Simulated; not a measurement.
# CuSi4P3: what changed settings do, part 2 of 2

The task: vary one input for CuSi4P3 at random, run each variation, and where one fails, undo its changes one group at a time.

DFT PBE, scalar-relativistic, plane waves, PAW for the reference; the trials change it, as their inputs show.

These settings were drawn at random to show what each does; none of the numbers is a converged property of the crystal.

The input of step 2, to which the differences refer:

```yaml
crystal:
  lattice:
    - [1.935786925, 1.1176271022, 11.5543338505]
    - [-1.935786925, 1.1176271022, 11.5543338505]
    - [0.0, -2.2352542045, 11.5543338505]
  atoms:
    - { symbol: Si, position: [0.750581, 0.750581, 0.750581] }
    - { symbol: Si, position: [0.498011, 0.498011, 0.498011] }
    - { symbol: Si, position: [0.25024, 0.25024, 0.25024] }
    - { symbol: Si, position: [0.063148, 0.063148, 0.063148] }
    - { symbol: Cu, position: [0.994498, 0.994498, 0.994498] }
    - { symbol: P, position: [0.816408, 0.816408, 0.816408] }
    - { symbol: P, position: [0.563229, 0.563229, 0.563229] }
    - { symbol: P, position: [0.313885, 0.313885, 0.313885] }
basis:
  ecutwfc: 420
kpoints:
  mp_grid: { grid: [6, 6, 6] }
hamiltonian:
  xc: pbe
scf:
  occupations: { method: gaussian, width: 0.1 }
output:
  forces: true
  stress: true
  eigenvalues: true
```

**7. Trial 4**

input.yaml: that of step 2 with these lines changed.

```diff
@@ -15,5 +15,5 @@
 basis:
-  ecutwfc: 420
+  ecutwfc: "8 Ha"
 kpoints:
-  mp_grid: { grid: [6, 6, 6] }
+  mp_grid: { grid: [6, 3, 3] }
 hamiltonian:
@@ -21,3 +21,3 @@
 scf:
-  occupations: { method: gaussian, width: 0.1 }
+  occupations: { method: methfessel_paxton, width: "0.01 Ry" }
 output:
@@ -26 +26,2 @@
   eigenvalues: true
+accuracy: medium
```

The run is started by

```bash
$ dft run input.yaml --threads 2 --pin off --max-ram 2662MiB --backend cpu --events-out ev --progress --plain --runs-dir out
```

What it wrote:

```text
Warning: basis.ecutwfc = 217.691089967904 eV is below the records' recommended 420 eV, and the density's cutoff is lower with it unless basis.ecutrho_ratio is high enough to keep the records' density cutoff: compare with a run at a higher cutoff
Warning: crystal.symmetry: narrowed to the stabiliser of the k-point mesh — unitary ops 6 → 2; excluded 4 operations that carry a point of the 6×3×3 mesh (shift [0, 0, 0]) off the mesh (the run samples exactly the mesh kpoints.mp_grid names, as under crystal.symmetry.detect: false, and its converged state has the mesh's symmetry, not the crystal's; ε∞, the Born charges and the force constants of a linear response (`dielectric:` by the response, `phonons.method: dfpt`) are averaged over those of the crystal's operations that the state keeps within a tolerance, where `mesh_tensors`, `unaveraged_element` or `gamma_mean_max_change_ev_ang2` stands beside them; a row that `dielectric.field_direction` solves alone is averaged likewise, with nothing beside; a Γ-centred mesh of equal divisions is mapped onto itself by every operation and keeps the whole group, as does a half-shifted one under kpoints.further_shifts: images)
Warning: RAYON_NUM_THREADS=2 ignored (pool sized by the plan → 2); use --threads N
basis.fft_grid_basis auto: the FFT boxes are laid along the combinations [[1, 0, -1], [0, 1, -1], [0, 0, 1]] of the cell's own vectors, 3.872, 3.872 and 11.769 Å long. The dense box has 20×20×60 points. Along the cell's own vectors, as sized, it would have 60×60×60, 9.00 times as many. Of the 6 symmetry operations that the crystal satisfies within crystal.symmetry.tolerance (time reversal apart; of a slab, those that keep its plane) the dense box along the cell's own vectors carries 6, and the one as laid loses 4 of those. basis.fft_grid_basis: typed keeps the cell's own vectors: state it where this run's energies or levels are differenced outside the engine with another run's, or held beside a run that keeps those vectors.
Engine: dft, aarch64-unknown-linux-gnu
Pseudopotentials: kind: paw
Pseudopotential: Si, paw, valence charge 4, recommended cutoff 420 eV (normal), Si.paw
Pseudopotential: Cu, paw, valence charge 19, recommended cutoff 420 eV (normal), Cu.paw
Pseudopotential: P, paw, valence charge 5, recommended cutoff 420 eV (normal), P.paw
Functional definition: PBE
  parameter kappa = 0.804
  parameter beta = 0.06672455060314922
  exchange = pbe_x(kappa = kappa, mu = beta*pi^2/3)
  correlation = pbe_c(beta = beta)
Crystal: 8 atoms, lattice volume = 149.986 Å³
Basis set: ecut = 217.691089967904 eV, 1107 PW (Γ), FFT grids on a1−a3, a2−a3, a3, exchange–correlation on 40×40×120 points (8 copies of the dense FFT grid, shifted against one another)
Bands: 33, of which v1, the nominal top of the filled ones, is band 25 counted from 1 (24 counted from 0)
Symmetry: 2 space group operations
k-points: 20 of 54 (time reversal used)
Non-local potential: Si, projectors of the file, l = 0: 2, l = 1: 2, l = 2: 2
Non-local potential: Cu, projectors of the file, l = 0: 3, l = 1: 2, l = 2: 3, l = 3: 1
Non-local potential: P, projectors of the file, l = 0: 2, l = 1: 2, l = 2: 2
PAW form: soft (Blöchl's): semilocal exchange-correlation on the pseudo side does not see the compensation charge
PAW one-centre angular grid: Si, 110 points (default); XC on 64 Gauss nodes
PAW one-centre angular grid: Cu, 590 points (default); XC on 64 Gauss nodes
PAW one-centre angular grid: P, 110 points (default); XC on 64 Gauss nodes
Initial density: superposition of atomic densities (neutral atoms: chi_scale 0, normalization atom), corrected by the library's trained network
Initial wavefunctions: pseudopotential atomic-orbital guess
Functional: x = pbe(κ = 0.804, μ = 0.2195149727645171), c = pbe(β = 0.06672455060314922)
SCF iter   1: F=—  HF=-11426.336860 eV  |F-HF|=—  |Δ(HF+E_count)|=         —  Δρ=4.72e-2  dr2=1.59e0  ethr=1.77e-3  ⟨swp⟩=7.8  Hψ=3361  notcnv=0
preconditioner: auto → Kerker (q_TF=auto, 2.272 Å⁻¹)  [metal: Δε(μ)=0.033 eV  Ē_g=7.681 eV  σ=0.136 eV  W_gap=0.20  n_scr=38 (ndim 8)  ℏωp=19.6 eV  f_vac=0.002  D(μ)=6.02/eV (n_scr^D=50)]
SCF iter   2: F=—  HF=-11425.174983 eV  |F-HF|=—  |Δ(HF+E_count)|=    1.16e0  S|Δr|=    0.00e0  Δρ=8.66e-3  dr2=1.79e-1  ethr=1.77e-3  ⟨swp⟩=2.0  Hψ=1443  notcnv=0  defer=31
SCF iter   3: F=—  HF=-11425.035832 eV  |F-HF|=—  |Δ(HF+E_count)|=   1.39e-1  S|Δr|=    0.00e0  Δρ=6.55e-3  dr2=7.01e-2  ethr=3.58e-4  ⟨swp⟩=2.0  Hψ=1260  notcnv=0  defer=33
SCF iter   4: F=—  HF=-11425.013719 eV  |F-HF|=—  |Δ(HF+E_count)|=   2.21e-2  S|Δr|=    0.00e0  Δρ=8.52e-4  dr2=2.65e-3  ethr=1.40e-4  ⟨swp⟩=2.0  Hψ=722  notcnv=0  defer=33
SCF iter   5: F=—  HF=-11425.013299 eV  |F-HF|=—  |Δ(HF+E_count)|=   4.20e-4  S|Δr|=    0.00e0  Δρ=2.00e-4  dr2=5.83e-4  ethr=5.31e-6  ⟨swp⟩=2.5  Hψ=1129  notcnv=0  defer=36
SCF iter   6: F=—  HF=-11425.013266 eV  |F-HF|=—  |Δ(HF+E_count)|=   3.23e-5  S|Δr|=    0.00e0  Δρ=1.19e-4  dr2=1.10e-4  ethr=1.17e-6  ⟨swp⟩=1.2  Hψ=647  notcnv=0  defer=36
SCF iter   7: F=—  HF=-11425.013250 eV  |F-HF|=—  |Δ(HF+E_count)|=   1.63e-5  S|Δr|=    0.00e0  Δρ=2.02e-5  dr2=2.53e-6  ethr=2.19e-7  ⟨swp⟩=2.5  Hψ=862  notcnv=0  defer=36
SCF iter   8: F=—  HF=-11425.013818 eV  |F-HF|=—  |Δ(HF+E_count)|=   5.68e-4  S|Δr|=    0.00e0  Δρ=1.78e-5  dr2=1.07e-6  ethr=5.06e-9  ⟨swp⟩=2.2  Hψ=1075  notcnv=0  defer=36
SCF iter   9: F=-11425.013818 eV  HF=-11425.013818 eV  |F-HF|=5.37e-8  |Δ(HF+E_count)|=   4.74e-8  S|Δr|=    0.00e0  Δρ=4.82e-6  dr2=7.77e-8  ethr=2.00e-10  ⟨swp⟩=10.5  Hψ=3702  notcnv=0
SCF 1 converged in 9 iterations: F = -11425.013818 eV  dr2 = 7.77e-8
SCF converged after 9 iterations
Stability not checked: this state was not tested for a lower state beside it, because cold or Methfessel-Paxton smearing, or corrected tetrahedra, fill the levels in a way that the test cannot read (fill_not_monotonic; see scf.lower_state_search)
Free energy (F): -11425.013818 eV
Harris-Foulkes:  -11425.013818 eV  (|F-HF|=5.37e-8)
Internal energy: -11425.006529 eV  (E = F + TS)
E sigma→0 (E₀):  -11425.011995 eV
Entropy (-TS):   -0.007289 eV (-0.911 meV/atom)
Fermi energy:    7.444213 eV
Step filling:    the computed levels leave a gap of 0.0275 eV = 0.2 smearing widths at the electron count; against every level under it full and every level over it empty, smearing changes F+E_penalty+E_count by -0.922 meV and its σ→0 estimate by +0.900 meV
--- Per-component energies (eV) ---
  E_band       = -505.986217
  E_kinetic    = 682.567711
  E_local      = -8251.800739  (includes V_loc(G=0)·N_el)
  E_nonlocal   = 665.044711
  E_hartree    = 3753.251213
  E_xc         = -494.030271
  E_vxc        = -483.722580  (∫ρ·V_xc dr)
  E_paw        = -5488.756300  (= ΣΔE_a)
  E_vpaw       = -624.540226  (= ΣTr[D̂ρ^β])
  E_aug_tail   = -0.013669  (compensation charges beyond the density's cutoff)
  E_ewald      = -2291.269185
  E_smearing   = -0.007289  (= −TS)
  E_closure    = -0.000000  (closes the sum)
  Σ components = -11425.013818   (vs F -11425.013818, Δ=0.00e0)
--- Forces (eV/Å), atoms counted from 1 ---
  atom   1  Si     0.03267829     0.01886682    -0.24544583
  atom   2  Si     0.24787066     0.14310819     0.29753829
  atom   3  Si     0.19890269     0.11483652     0.49406478
  atom   4  Si    -0.05790962    -0.03343413    -0.01742974
  atom   5  Cu    -0.00136546    -0.00078835    -0.23485574
  atom   6  P     -0.25126976    -0.14507066    -0.26905902
  atom   7  P     -0.16432091    -0.09487072    -0.17335776
  atom   8  P     -0.00457700    -0.00264253     0.14843010
  max |Σ_I F_I| component: 1.15e-4 eV/Å
--- Stress (GPa, compression-positive) ---
        0.206737      -1.602207       0.304946
       -1.602207       2.056807       0.176061
        0.304946       0.176061       1.201376
  P = ⅓ Tr σ = 1.1550 GPa (11.550 kbar)
--- Band table (eV; the first three rows and the last of 20) ---
  k-point 0: bands = ["-106.7735", "-64.1038", "-64.1019", "-64.0641", "-6.8250", "-5.6620", "-3.7257", "-2.7277", "-0.0631", "2.5819", "3.1581", "3.1737", "3.7141", "3.7585", "3.7630", "4.0533", "4.0605", "4.3379", "4.4947", "4.5317", "6.3834", "6.8033", "6.8094", "7.1432", "8.0118", "8.1739", "8.1937", "9.0902", "9.1338", "9.7093", "9.7294", "9.7620", "10.7801"]
  k-point 1: bands = ["-106.7229", "-64.0872", "-64.0572", "-64.0179", "-5.7533", "-4.7264", "-3.0479", "-1.8650", "-0.8228", "0.1693", "1.5447", "2.2007", "2.6525", "3.0704", "3.4064", "3.4342", "3.7987", "3.9126", "4.0695", "4.1178", "4.6082", "5.7027", "5.7557", "6.8612", "6.9771", "7.3321", "8.1855", "9.2526", "9.6718", "10.7934", "10.8439", "11.8829", "12.1240"]
  k-point 2: bands = ["-106.7394", "-64.0980", "-64.0672", "-64.0335", "-5.7454", "-4.7312", "-2.9972", "-1.9844", "-0.7818", "0.2088", "1.5174", "2.0911", "2.6737", "2.9583", "3.3843", "3.6401", "3.7773", "3.7839", "4.0866", "4.2074", "4.7918", "5.5300", "5.7177", "6.6872", "7.1627", "7.3787", "8.3311", "9.2530", "9.4996", "10.6513", "10.7385", "11.8620", "12.0555"]
  k-point 19: bands = ["-106.7377", "-64.0912", "-64.0551", "-64.0442", "-5.9950", "-4.9391", "-2.9702", "-2.3155", "-0.2949", "0.6821", "1.7835", "2.4792", "2.5309", "2.8174", "3.3723", "3.4518", "3.5785", "3.9771", "4.0607", "4.4050", "4.7048", "5.4482", "6.1866", "7.0341", "7.3165", "8.5027", "8.9212", "9.3204", "9.6930", "10.2177", "10.8072", "11.1198", "11.5427"]
```

Run time: 10 s. Hardware: 2 threads of an Arm CPU, shared host; peak memory 0.31 GiB.

The run converges in 9 SCF iterations on 20 irreducible k-points: energy 1.24 eV per atom above the reference, pressure 1.15 GPa, largest force 0.545 eV/Å, no gap on the mesh. It warns that the cutoff lies under the recommended one; that the mesh lowers the symmetry.

**8. Trial 5**

input.yaml: that of step 2 with these lines changed.

```diff
@@ -17,7 +17,8 @@
 kpoints:
-  mp_grid: { grid: [6, 6, 6] }
+  mp_grid: { grid: [3, 3, 3] }
 hamiltonian:
-  xc: pbe
+  xc: pbesol
 scf:
   occupations: { method: gaussian, width: 0.1 }
+  max_iter: 20
 output:
```

The run is started by

```bash
$ dft run input.yaml --threads 2 --pin off --max-ram 2662MiB --backend cpu --events-out ev --progress --plain --runs-dir out
```

What it wrote, shortened:

```text
[...]
SCF converged after 10 iterations
Free energy (F): -11294.239820 eV
[...]
E sigma→0 (E₀):  -11294.217477 eV
Entropy (-TS):   -0.044687 eV (-5.586 meV/atom)
Fermi energy:    7.159163 eV
[...]
--- Forces (eV/Å), atoms counted from 1 ---
  atom   1  Si     0.00000000     0.00000000    -0.07538150
  atom   2  Si     0.00000000    -0.00000000     0.07344599
  atom   3  Si     0.00000000     0.00000000    -0.22762135
  atom   4  Si     0.00000000    -0.00000000     0.04052126
  atom   5  Cu     0.00000000     0.00000000    -0.15581774
  atom   6  P      0.00000000     0.00000000    -0.29924418
  atom   7  P      0.00000000    -0.00000000     0.21630792
  atom   8  P      0.00000000    -0.00000000     0.42778001
[...]
--- Stress (GPa, compression-positive) ---
       -0.912334       0.000000       0.000000
        0.000000      -0.912334       0.000000
        0.000000       0.000000      -3.471554
  P = ⅓ Tr σ = -1.7654 GPa (-17.654 kbar)
--- Band table (eV; the first three rows and the last of 6) ---
[...]
```

It took 8.8 s on 2 threads of an Arm CPU, shared host; peak memory 0.36 GiB.

The run converges in 10 SCF iterations on 6 irreducible k-points: pressure -1.77 GPa, largest force 0.428 eV/Å, no gap on the mesh.

**9. Results**

The summary covers parts 1 to 2.

```
trial                                                                          keys drawn  first outcome         set back  last run, energy against the reference (per atom)  its CPU time
    1                                                     the k-points, the outputs asked      converged             none                                           17.9 meV         9.1 s
    2                                         the structure, the SCF limits, the k-points      converged             none                                            454 meV         4.5 s
    3           the SCF limits, the k-points, the occupations, the grid and accuracy keys        refused  the occupations                                           17.9 meV         9.6 s
    4  the wavefunction cutoff, the k-points, the occupations, the grid and accuracy keys      converged             none                                            1.24 eV         9.3 s
    5                                        the SCF limits, the k-points, the functional      converged             none                                                n/a         7.9 s
```

Of the 5 drawn inputs in this table 4 converged at once. Energies (at zero smearing) are compared only where functional, U, dispersion, potentials, charge, fields and number of atoms are the reference's. These settings were drawn at random to show what each does; none of the numbers is a converged property of the crystal.
